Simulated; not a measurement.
# Molecular dynamics of NaLaSiO₄

Input file:

```yaml
crystal:
  lattice:
    - [7.217757, 0.0, 0.0]
    - [0.0, 5.559197, 0.0]
    - [0.0, 0.0, 9.706622]
  atoms:
    - { symbol: Na, position: [0.23189685, 0.28952279, 0.3706459] }
    - { symbol: Na, position: [0.85337584, 0.78191143, 0.6189306] }
    - { symbol: Na, position: [0.37045774, 0.71164845, 0.93143415] }
    - { symbol: Na, position: [0.66543437, 0.21972216, 0.06122244] }
    - { symbol: La, position: [0.50873987, 0.24622213, 0.70121166] }
    - { symbol: La, position: [0.52220261, 0.72017789, 0.32001758] }
    - { symbol: La, position: [0.02461577, 0.78777268, 0.20497429] }
    - { symbol: La, position: [1.02553953, 0.26717977, 0.82259702] }
    - { symbol: Si, position: [0.24335345, 0.25439015, 0.10109444] }
    - { symbol: Si, position: [0.76628407, 0.75272338, 0.93188864] }
    - { symbol: Si, position: [0.28746597, 0.76221266, 0.59897379] }
    - { symbol: Si, position: [0.73380156, 0.28540234, 0.40422186] }
    - { symbol: O, position: [0.29393594, 0.49619718, 0.18118845] }
    - { symbol: O, position: [0.64669672, 0.55514584, 0.86034619] }
    - { symbol: O, position: [0.24948937, 0.49043388, 0.67990741] }
    - { symbol: O, position: [0.74715275, 1.03972951, 0.86980677] }
    - { symbol: O, position: [0.80901602, 0.50093587, 0.32133387] }
    - { symbol: O, position: [0.32352299, 0.02012734, 0.19734562] }
    - { symbol: O, position: [0.8139383, 0.02394221, 0.35699426] }
    - { symbol: O, position: [0.21357279, 0.99580604, 0.68538683] }
    - { symbol: O, position: [0.02768962, 0.218209, 0.07532842] }
    - { symbol: O, position: [0.99487009, 0.72583312, 0.94341934] }
    - { symbol: O, position: [0.51077292, 0.77668032, 0.57391544] }
    - { symbol: O, position: [0.50973947, 0.31570188, 0.39847505] }
    - { symbol: O, position: [0.75567657, 0.32771642, 0.57222997] }
    - { symbol: O, position: [0.18366811, 0.72739547, 0.45518902] }
    - { symbol: O, position: [0.68927138, 0.78906715, 0.08770932] }
    - { symbol: O, position: [0.32623799, 0.23229154, 0.94821959] }
basis:
  ecutwfc: 420.0
kpoints:
  mp_grid: { grid: [2, 2, 1] }
hamiltonian:
  xc: pbesol
scf:
  occupations: { method: fermi_dirac, width: 0.05 }
  lower_state_search: "off"
md:
  timestep: 1
  n_steps: 400
  ensemble: nve
  temperature: 1920.0
  initial_velocities: maxwell_boltzmann
  seed: 499091
```

Launched with:

```bash
$ dft run input.yaml --threads 2 --pin off --max-ram 5120MiB --backend cpu --events-out ev --progress --plain --runs-dir out
```

It goes on from the last frame of an earlier run, with new velocities.

Output, in part (step lines):

```
md step     0: t =     0.00 fs  T =  1920.0 K  F+E_penalty+E_count = -42046.80001947 eV  E_kin = 6.700838 eV  conserved = -42040.09918112 eV  (10 SCF iters)
md step     1: t =     1.00 fs  T =  1947.9 K  F+E_penalty+E_count = -42046.89744202 eV  E_kin = 6.798163 eV  conserved = -42040.09927864 eV  (9 SCF iters)
md step     2: t =     2.00 fs  T =  1954.5 K  F+E_penalty+E_count = -42046.92043152 eV  E_kin = 6.821315 eV  conserved = -42040.09911608 eV  (9 SCF iters)
md step     3: t =     3.00 fs  T =  1940.2 K  F+E_penalty+E_count = -42046.86993739 eV  E_kin = 6.771207 eV  conserved = -42040.09873051 eV  (9 SCF iters)
md step     4: t =     4.00 fs  T =  1906.2 K  F+E_penalty+E_count = -42046.75093875 eV  E_kin = 6.652818 eV  conserved = -42040.09812097 eV  (9 SCF iters)
md step     5: t =     5.00 fs  T =  1855.3 K  F+E_penalty+E_count = -42046.57234591 eV  E_kin = 6.475058 eV  conserved = -42040.09728832 eV  (4 SCF iters)
md step     6: t =     6.00 fs  T =  1791.0 K  F+E_penalty+E_count = -42046.34685565 eV  E_kin = 6.250595 eV  conserved = -42040.09626068 eV  (4 SCF iters)
md step     7: t =     7.00 fs  T =  1717.8 K  F+E_penalty+E_count = -42046.09039805 eV  E_kin = 5.995295 eV  conserved = -42040.09510297 eV  (4 SCF iters)
[... lines left out ...]
```

The steps, from the saved trajectory:

| time (fs) | T (K) | potential energy less start (eV) | conserved less start (meV/atom) |
| --- | --- | --- | --- |
| 0 | 1920 | 0.000 | 0.00 |
| 13 | 1361 | 1.958 | 0.28 |
| 26 | 1617 | 1.058 | 0.04 |
| 39 | 1463 | 1.597 | 0.08 |
| 52 | 1159 | 2.662 | 0.22 |
| 65 | 1469 | 1.580 | 0.20 |
| 78 | 1471 | 1.574 | 0.28 |
| 91 | 1633 | 1.005 | 0.15 |
| 104 | 1359 | 1.966 | 0.24 |
| 117 | 1272 | 2.270 | 0.24 |
| 130 | 1372 | 1.920 | 0.21 |
| 143 | 1241 | 2.376 | 0.25 |
| 156 | 1446 | 1.659 | 0.16 |
| 169 | 1398 | 1.828 | 0.21 |
| 182 | 1177 | 2.603 | 0.30 |
| 195 | 1552 | 1.290 | 0.15 |
| 208 | 1590 | 1.158 | 0.21 |
| 221 | 1519 | 1.405 | 0.26 |
| 234 | 1565 | 1.243 | 0.18 |
| 247 | 1253 | 2.335 | 0.21 |
| 260 | 1366 | 1.940 | 0.21 |
| 273 | 1483 | 1.529 | 0.20 |
| 286 | 1460 | 1.610 | 0.14 |
| 299 | 1339 | 2.034 | 0.17 |
| 312 | 1108 | 2.840 | 0.25 |
| 325 | 1461 | 1.606 | 0.16 |
| 338 | 1492 | 1.497 | 0.17 |
| 351 | 1352 | 1.988 | 0.19 |
| 364 | 1453 | 1.634 | 0.19 |
| 377 | 1305 | 2.154 | 0.21 |
| 390 | 1341 | 2.025 | 0.19 |

The run went to its last step. The conserved energy stayed within 0.31 meV per atom of its start (net change 0.2 meV per atom), so the integration is sound. A run of 0.4 ps of so small a system gives no equilibrium averages. Limits of this set-up: coarse k mesh.

Mean squared displacements from the first frame to the last, about the centre of mass: Na 1.04 Å², La 0.12 Å², Si 0.04 Å², O 0.30 Å².

Last frame:

```xyz
28
Lattice="7.2178 0.0000 0.0000 0.0000 5.5592 0.0000 0.0000 0.0000 9.7066" Properties=species:S:1:pos:R:3
Na 0.973 0.949 4.256
Na 6.186 4.289 5.228
Na 3.114 5.130 9.186
Na 4.966 1.723 1.169
La 3.577 1.340 6.733
La 3.925 4.140 3.151
La 0.327 4.018 2.044
La 7.206 1.960 7.885
Si 1.727 1.351 1.087
Si 5.466 4.158 8.942
Si 2.029 4.141 5.698
Si 5.264 1.308 4.107
O 2.394 2.551 2.119
O 4.988 2.544 8.711
O 1.708 2.661 6.309
O 4.873 4.990 7.701
O 5.665 2.662 3.345
O 2.224 -0.009 1.696
O 5.826 -0.005 3.368
O 1.724 5.405 6.475
O 0.097 1.702 1.236
O 7.068 4.130 8.682
O 3.669 4.125 5.430
O 3.726 1.223 4.404
O 6.046 1.307 5.714
O 1.270 4.107 4.200
O 5.175 4.450 0.857
O 2.257 1.454 9.072
```

Time of the run: 18 min on 2 threads of Intel(R) Xeon(R) Platinum 8488C (Sapphire Rapids), with other jobs on the host, peak memory 1.1 GiB.
